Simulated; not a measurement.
Geometry optimisation, DFT PBE-D3(BJ), scalar-relativistic, plane waves, PAW.

Input file:

```yaml
crystal:
  lattice:
    - [5.382786, 0.0, 0.0]
    - [0.0, 7.612409, 0.0]
    - [0.0, 0.0, 16.03709]
  atoms:
    - { symbol: W, position: [0.0, 0.0, 0.06235545] }
    - { symbol: O, position: [0.0, 0.25000002, 0.06235545] }
    - { symbol: O, position: [0.75000005, 0.0, 0.14626697] }
    - { symbol: O, position: [0.25000002, 0.0, 0.14626697] }
    - { symbol: W, position: [0.50000004, 0.0, 0.23017849] }
    - { symbol: O, position: [0.50000004, 0.25000002, 0.23017849] }
    - { symbol: O, position: [0.25000002, 0.0, 0.31409001] }
    - { symbol: O, position: [0.75000005, 0.0, 0.31409001] }
    - { symbol: W, position: [0.0, 0.50000003, 0.06235545] }
    - { symbol: O, position: [0.0, 0.75000005, 0.06235545] }
    - { symbol: O, position: [0.75000005, 0.50000003, 0.14626697] }
    - { symbol: O, position: [0.25000002, 0.50000003, 0.14626697] }
    - { symbol: W, position: [0.50000004, 0.50000003, 0.23017849] }
    - { symbol: O, position: [0.50000004, 0.75000005, 0.23017849] }
    - { symbol: O, position: [0.25000002, 0.50000003, 0.31409001] }
    - { symbol: O, position: [0.75000005, 0.50000003, 0.31409001] }
    - { symbol: Si, position: [0.75000005, 0.50000003, 0.42757693] }
    - { symbol: H, position: [0.91666673, 0.83333339, 0.29475982] }
    - { symbol: H, position: [0.53902453, 0.55409838, 0.49654206] }
basis:
  ecutwfc: 420.0
kpoints:
  mp_grid: { grid: [2, 2, 1] }
hamiltonian:
  xc: pbe
  dispersion: d3bj
  pseudopotentials: { kind: paw, paw: { folder: soft_1 } }
scf:
  occupations: { method: fermi_dirac, width: 0.05 }
  lower_state_search: "off"
relax:
  f_tol: 0.03
  max_steps: 60
  adjacent_minimum: "off"
  constraints: [{ sites: [0, 1, 8, 9] }]
```

Launched with:

```bash
$ dft run input.yaml --threads 2 --pin off --max-ram 5120MiB --backend cpu --events-out ev --progress --plain --runs-dir out
```

**Question.** Where does it end, and by what steps?

**Answer.** The forces met the threshold. The force dipped under the threshold on the way, but the program's further checks kept it going. Limits of this set-up: coarse k mesh, thin slab, slab without dipole correction, a typed lattice constant that wasn't relaxed here. After 49 steps the energy has fallen by 11.047 eV; H19 moved furthest, 2.84 Å. Joined: O8–H18 (1.58 → 1.01 Å), O15–Si17 (3.25 → 1.56 Å).

```csv
step,energy less start (eV),largest force component (eV/Å),accepted
0,0.0000,7.738,yes
2,-7.2348,3.379,yes
4,-8.6085,0.437,yes
6,-8.7986,0.566,yes
8,-8.9308,0.819,yes
10,-9.0081,0.331,yes
12,-9.0665,0.229,yes
14,-9.1389,0.180,yes
16,-9.2630,0.258,yes
18,-9.4621,0.495,yes
20,-9.6983,0.778,yes
22,-9.9936,1.600,yes
24,-10.2328,0.872,yes
26,-10.5492,1.216,yes
28,-10.7217,1.554,no
30,-10.8788,1.499,no
32,-10.9761,0.500,yes
34,-11.0048,0.204,yes
36,-11.0143,0.131,yes
38,-11.0218,0.456,yes
40,-11.0387,0.092,yes
42,-11.0417,0.067,yes
44,-11.0448,0.042,yes
46,-11.0460,0.051,yes
48,-11.0466,0.025,yes
49,-11.0466,0.025,yes
```

```xyz
19
Lattice="5.3828 0.0000 0.0000 0.0000 7.6124 0.0000 0.0000 0.0000 16.0371" Properties=species:S:1:pos:R:3
W 0.000 0.000 1.000
O 0.000 1.903 1.000
O 4.046 0.010 2.151
O 1.595 0.011 1.848
W 2.480 -0.010 3.650
O 2.516 1.936 3.512
O 1.021 -0.051 4.610
O 3.833 -0.044 4.954
W 0.000 3.806 1.000
O 0.000 5.709 1.000
O 4.064 3.787 2.255
O 1.756 3.792 1.488
W 2.547 3.803 3.307
O 2.547 5.681 3.428
O 0.785 3.867 4.334
O 3.538 3.881 5.150
Si 5.062 4.136 5.396
H 4.827 7.619 4.805
H 5.444 4.592 6.747
```

Whether the end is a true minimum wasn't checked by a vibrational analysis.

Run time: 5.4 min on 2 threads of Arm Neoverse V1 (shared host), peak memory 1 GiB.
